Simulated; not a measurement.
# HfRu: response to strain

HfRu is deformed so: equal xx and yy strain of +2 %. What stress and forces result, by LAPW, PAW and all-electron datasets made for the crystal?

Computed with an electronic-structure code (DFT PBEsol, scalar-relativistic, unless a step's input says otherwise).

### 1 The starting structure

The structure is cubic, space group Pm-3m (No. 221). Conventional cell: a = 3.225 Å, b = 3.225 Å, c = 3.225 Å, α = 90.00°, β = 90.00°, γ = 90.00°. Hf (site symmetry m-3m) has 8 Ru at 2.79 Å as nearest neighbours. Ru (site symmetry m-3m) is surrounded by 8 Hf at 2.79 Å.

Coordinates:

```cif
data_structure
_symmetry_space_group_name_H-M 'Pm-3m'
_symmetry_Int_Tables_number 221
_cell_length_a 3.2250
_cell_length_b 3.2250
_cell_length_c 3.2250
_cell_angle_alpha 90.000
_cell_angle_beta 90.000
_cell_angle_gamma 90.000
_cell_volume 33.54
loop_
_atom_site_label
_atom_site_type_symbol
_atom_site_symmetry_multiplicity
_atom_site_Wyckoff_symbol
_atom_site_fract_x
_atom_site_fract_y
_atom_site_fract_z
_atom_site_occupancy
Hf1 Hf 1 a 0.00000 0.00000 0.00000 1
Ru1 Ru 1 b 0.50000 0.50000 0.50000 1
```

The file gives the conventional cell by its symmetry; the runs use the cell typed in the input.

Atoms are numbered in the order of the input: Hf1, Ru2.

### 2 After the deformation

Space group Pm-3m before, P4/mmm after.

### 3 LAPW, all electrons

File input.yaml:

```yaml
crystal:
  lattice:
    - [3.2895, 0.0, 0.0]
    - [0.0, 3.2895, 0.0]
    - [0.0, 0.0, 3.225]
  atoms:
    - { symbol: Hf, position: [0.0, 0.0, 0.0] }
    - { symbol: Ru, position: [0.5, 0.5, 0.5] }
kpoints:
  mp_grid: { grid: [11, 11, 11] }
  band_path:
    path:
      - [0.0, 0.0, 0.0]
      - [0.0, 0.5, 0.0]
      - [0.5, 0.5, 0.0]
      - [0.0, 0.0, 0.0]
      - [0.0, 0.0, 0.5]
      - [0.0, 0.5, 0.5]
      - [0.5, 0.5, 0.5]
      - [0.0, 0.0, 0.5]
      - [0.0, 0.5, 0.0]
    npoints: 5
scf:
  occupations: { method: fermi_dirac, width: 0.08 }
hamiltonian:
  xc: pbesol
  pseudopotentials: { kind: all_electron, lapw: { basis_error: 0.0005 } }
output:
  forces: true
  stress: true
  eigenvalues: true
```

Command:

```bash
dft run input.yaml --threads 1 --pin off --max-ram 3072MiB --backend cpu --events-out ev --progress --plain --runs-dir out
```

The program printed (excerpt; [...] marks lines left out):

```text
LAPW: plane waves up to 8.545 Å⁻¹, error target 5.0e-4 eV per atom; small_component_spin mean_spin; Ru in spheres of 1.375 Å, 26 of its electrons in bands, Dirac shells []; Hf in spheres of 1.455 Å, 42 of its electrons in bands, Dirac shells []
[...]
Pseudopotentials: kind: all_electron
Pseudopotential: Hf, LAPW, valence charge 42, Koelling and Harmon's equation, gaussian nucleus
Pseudopotential: Ru, LAPW, valence charge 26, Koelling and Harmon's equation, gaussian nucleus
Functional definition: PBEsol
[...]
Crystal: 2 atoms, lattice volume = 34.897 Å³
Basis set: ecut = 278.21794618688 eV, 373 PW (Γ), exchange–correlation at level 2
Bands: 41, of which v1, the nominal top of the filled ones, is band 34 counted from 1 (33 counted from 0)
Symmetry: 16 space group operations
Space group: P4/mmm (ITA 123), of the structure as read, at distance tolerance 3.3e-5 Å
k-points: 126 of 1331
[...]
SCF iter   1: F=—  HF=-533362.277529 eV  |F-HF|=—  |Δ(HF+E_count)|=         —  Δρ=4.67e-2  dr2=7.13e-1  ethr=1.05e-3  ⟨swp⟩=2.1  Hψ=31663  notcnv=0
[...]
the basis was enlarged: its passes take 1.1 MiB over the memory plan, 1 of 1 planned eigensolver slots
[...]
SCF iter  12: F=-533361.402835 eV  HF=-533361.402835 eV  |F-HF|=1.59e-8  |Δ(HF+E_count)|=   1.93e-8  Δρ=5.77e-6  dr2=1.88e-8  ethr=1.67e-10  ⟨swp⟩=2.0  Hψ=15431  notcnv=0
[...]
NSCF: frozen V_eff on 41 k-points
SCF converged after 12 iterations
Free energy (F): -533361.402835 eV
[...]
E sigma→0 (E₀):  -533361.397943 eV
Entropy (-TS):   -0.009785 eV (-4.893 meV/atom)
Fermi energy:    22.818046 eV
[...]
--- Forces (eV/Å), atoms counted from 1 ---
  atom   1  Hf     0.00000000     0.00000000     0.00000000
  atom   2  Ru    -0.00000000     0.00000000     0.00000000
[...]
--- Stress (GPa, compression-positive) ---
      -11.968761       0.000000       0.000000
        0.000000     -11.968761       0.000000
        0.000000       0.000000      -6.904711
  P = ⅓ Tr σ = -10.2807 GPa (-102.807 kbar)
--- Band table (eV; the first three rows and the last of 126) ---
[...]
```

It took 78 s on 1 thread of Arm Neoverse V1, shared host; peak memory 0.7 GiB.

Result: pressure -10.28 GPa; no gap.

### 4 PAW with frozen cores

File input.yaml:

```yaml
crystal:
  lattice:
    - [3.2895, 0.0, 0.0]
    - [0.0, 3.2895, 0.0]
    - [0.0, 0.0, 3.225]
  atoms:
    - { symbol: Hf, position: [0.0, 0.0, 0.0] }
    - { symbol: Ru, position: [0.5, 0.5, 0.5] }
kpoints:
  mp_grid: { grid: [11, 11, 11] }
scf:
  occupations: { method: fermi_dirac, width: 0.08 }
hamiltonian:
  xc: pbesol
  pseudopotentials: { kind: paw }
output:
  forces: true
  stress: true
  eigenvalues: true
  efg: { contact_densities: true }
```

Command:

```bash
dft run input.yaml --threads 1 --pin off --max-ram 3072MiB --backend cpu --events-out ev --progress --plain --runs-dir out
```

The program printed (excerpt; [...] marks lines left out):

```text
Ru, Hf: output.efg is read without spin–orbit coupling, which moves field gradients at and beside such atoms by some per cent and up to a factor of two; PAW files take it under magnetization.noncollinear and magnetization.spin_orbit
[...]
Pseudopotentials: kind: paw
Pseudopotential: Hf, paw, valence charge 26, recommended cutoff 420 eV (normal)
Pseudopotential: Ru, paw, valence charge 16, recommended cutoff 420 eV (normal)
[... 1 set-up line as earlier in the session ...]
[...]
Crystal: 2 atoms, lattice volume = 34.897 Å³
Basis set: ecut = 420 eV, 723 PW (Γ), exchange–correlation on 48×48×48 points (8 copies of the dense FFT grid, shifted against one another)
Bands: 26, of which v1, the nominal top of the filled ones, is band 21 counted from 1 (20 counted from 0)
[... 2 set-up lines as earlier in the session ...]
k-points: 126 of 1331
[...]
Free energy (F): -21415.982415 eV
[...]
E sigma→0 (E₀):  -21415.977505 eV
Entropy (-TS):   -0.009820 eV (-4.910 meV/atom)
Fermi energy:    21.738221 eV
[...]
--- Forces (eV/Å), atoms counted from 1 ---
  atom   1  Hf    -0.00000000     0.00000000     0.00000000
  atom   2  Ru     0.00000000     0.00000000     0.00000000
[...]
--- Stress (GPa, compression-positive) ---
      -11.975139       0.000000       0.000000
        0.000000     -11.975139       0.000000
        0.000000       0.000000      -6.911505
  P = ⅓ Tr σ = -10.2873 GPa (-102.873 kbar)
--- PAW observables at the nuclei: V_zz in 10²¹ V/m², potentials from the cell's mean, atoms counted from 1 ---
  atom   1  Hf V_zz =    +0.122507   η = 0.0000   by run symmetry: allowed
            electrostatic potential = -14186.257904 V   contact ρ = 7519145.794564 e/Å³
  atom   2  Ru V_zz =    -2.140549   η = 0.0000   by run symmetry: allowed
            electrostatic potential = -6802.786525 V   contact ρ = 718372.083989 e/Å³
--- Band table (eV; the first three rows and the last of 126) ---
[... band rows left out ...]
[...]
```

It took 8.3 s on 1 thread of Arm Neoverse V1, shared host; peak memory 0.46 GiB.

Read from it: pressure -10.29 GPa; no gap; Vzz Hf1 0.12 (η = 0.00), Ru2 -2.14 (η = 0.00) (10²¹ V/m²).

### 5 All-electron PAW on datasets made for the crystal

Changes to input.yaml since step 4:

```diff
@@ -14,3 +14,3 @@
   xc: pbesol
-  pseudopotentials: { kind: paw }
+  pseudopotentials: { kind: all_electron, datasets: crystal }
 output:
```

Command:

```bash
dft run input.yaml --threads 1 --pin off --max-ram 3072MiB --backend cpu --events-out ev --progress --plain --runs-dir out
```

The program printed (excerpt; [...] marks lines left out):

```text
[...]
band count auto-derived: 28 (N_el = 42.0; filled up to band 21; 26 by the electrons, moments and atoms)
Ru, Hf: output.efg is read without spin–orbit coupling, which moves field gradients at and beside such atoms by some per cent and up to a factor of two; PAW files take it under magnetization.noncollinear and magnetization.spin_orbit
[...]
[... 1 set-up line as earlier in the session ...]
Pseudopotential: Hf, paw, valence charge 26, recommended cutoff 380 eV (normal), Koelling and Harmon's equation, gaussian nucleus
Pseudopotential: Ru, paw, valence charge 16, recommended cutoff 380 eV (normal), Koelling and Harmon's equation, gaussian nucleus
[... 1 set-up line as earlier in the session ...]
[...]
Crystal: 2 atoms, lattice volume = 34.897 Å³
Basis set: ecut = 380 eV, 603 PW (Γ), exchange–correlation on 48×48×48 points (8 copies of the dense FFT grid, shifted against one another)
[...]
Fermi energy:    22.818079 eV
[...]
  The terms above E_closure are by the made datasets' own strengths, without shells solved beside the bands.
--- Forces (eV/Å), atoms counted from 1 ---
  atom   1  Hf     0.00000000     0.00000000     0.00000000
  atom   2  Ru    -0.00000000     0.00000000     0.00000000
[...]
--- Stress (GPa, compression-positive) ---
      -11.967346       0.000000       0.000000
        0.000000     -11.967346       0.000000
        0.000000       0.000000      -6.903187
  P = ⅓ Tr σ = -10.2793 GPa (-102.793 kbar)
--- PAW observables at the nuclei: V_zz in 10²¹ V/m², potentials from the cell's mean, atoms counted from 1 ---
  atom   1  Hf V_zz =    +0.105605   η = 0.0000   by run symmetry: allowed
            electrostatic potential = -14183.547495 V   contact ρ = 7515633.053546 e/Å³
  atom   2  Ru V_zz =    -2.218846   η = 0.0000   by run symmetry: allowed
            electrostatic potential = -6801.111780 V   contact ρ = 718400.648431 e/Å³
--- Band table (eV; the first three rows and the last of 126) ---
[... band rows left out ...]
[...]
```

Run time: 36 s. Hardware: 1 thread of Arm Neoverse V1, shared host; peak memory 0.82 GiB.

Result: pressure -10.28 GPa; no gap; Vzz Hf1 0.11 (η = 0.00), Ru2 -2.22 (η = 0.00) (10²¹ V/m²).

### 6 Side by side

Stress (GPa, compression positive):

| method | xx | yy | zz | yz | xz | xy |
| --- | --- | --- | --- | --- | --- | --- |
| LAPW | -11.97 | -11.97 | -6.90 | 0.00 | 0.00 | 0.00 |
| PAW | -11.98 | -11.98 | -6.91 | 0.00 | 0.00 | 0.00 |
| crystal datasets | -11.97 | -11.97 | -6.90 | 0.00 | 0.00 | 0.00 |

| method | pressure (GPa) | Vzz Hf1 (10²¹ V/m²) | Vzz Ru2 (10²¹ V/m²) | SCF cycles, all passes |
| --- | --- | --- | --- | --- |
| LAPW | -10.28 | – | – | 12 |
| PAW | -10.29 | 0.12 | -2.14 | 7 |
| crystal datasets | -10.28 | 0.11 | -2.22 | 12 |

### 7 Outcome

| quantity | value |
| --- | --- |
| pressure | LAPW -10.28, PAW -10.29, crystal datasets -10.28 GPa |
| largest shear or deviatoric stress (LAPW) | 3.38 GPa |

The largest part of the stress beyond the pressure is 3.38 GPa in size, in the zz component; the atoms are carried along and not relaxed. No run of the undeformed cell stands beside it, so the pressure holds what the given cell had before the change. PAW: stress within 0.01 GPa of LAPW. Crystal datasets: stress within 0.01 GPa of LAPW. Spin-orbit coupling is left out, though the cell holds Hf; in elements this heavy it can shift bands and gaps by tenths of an eV.
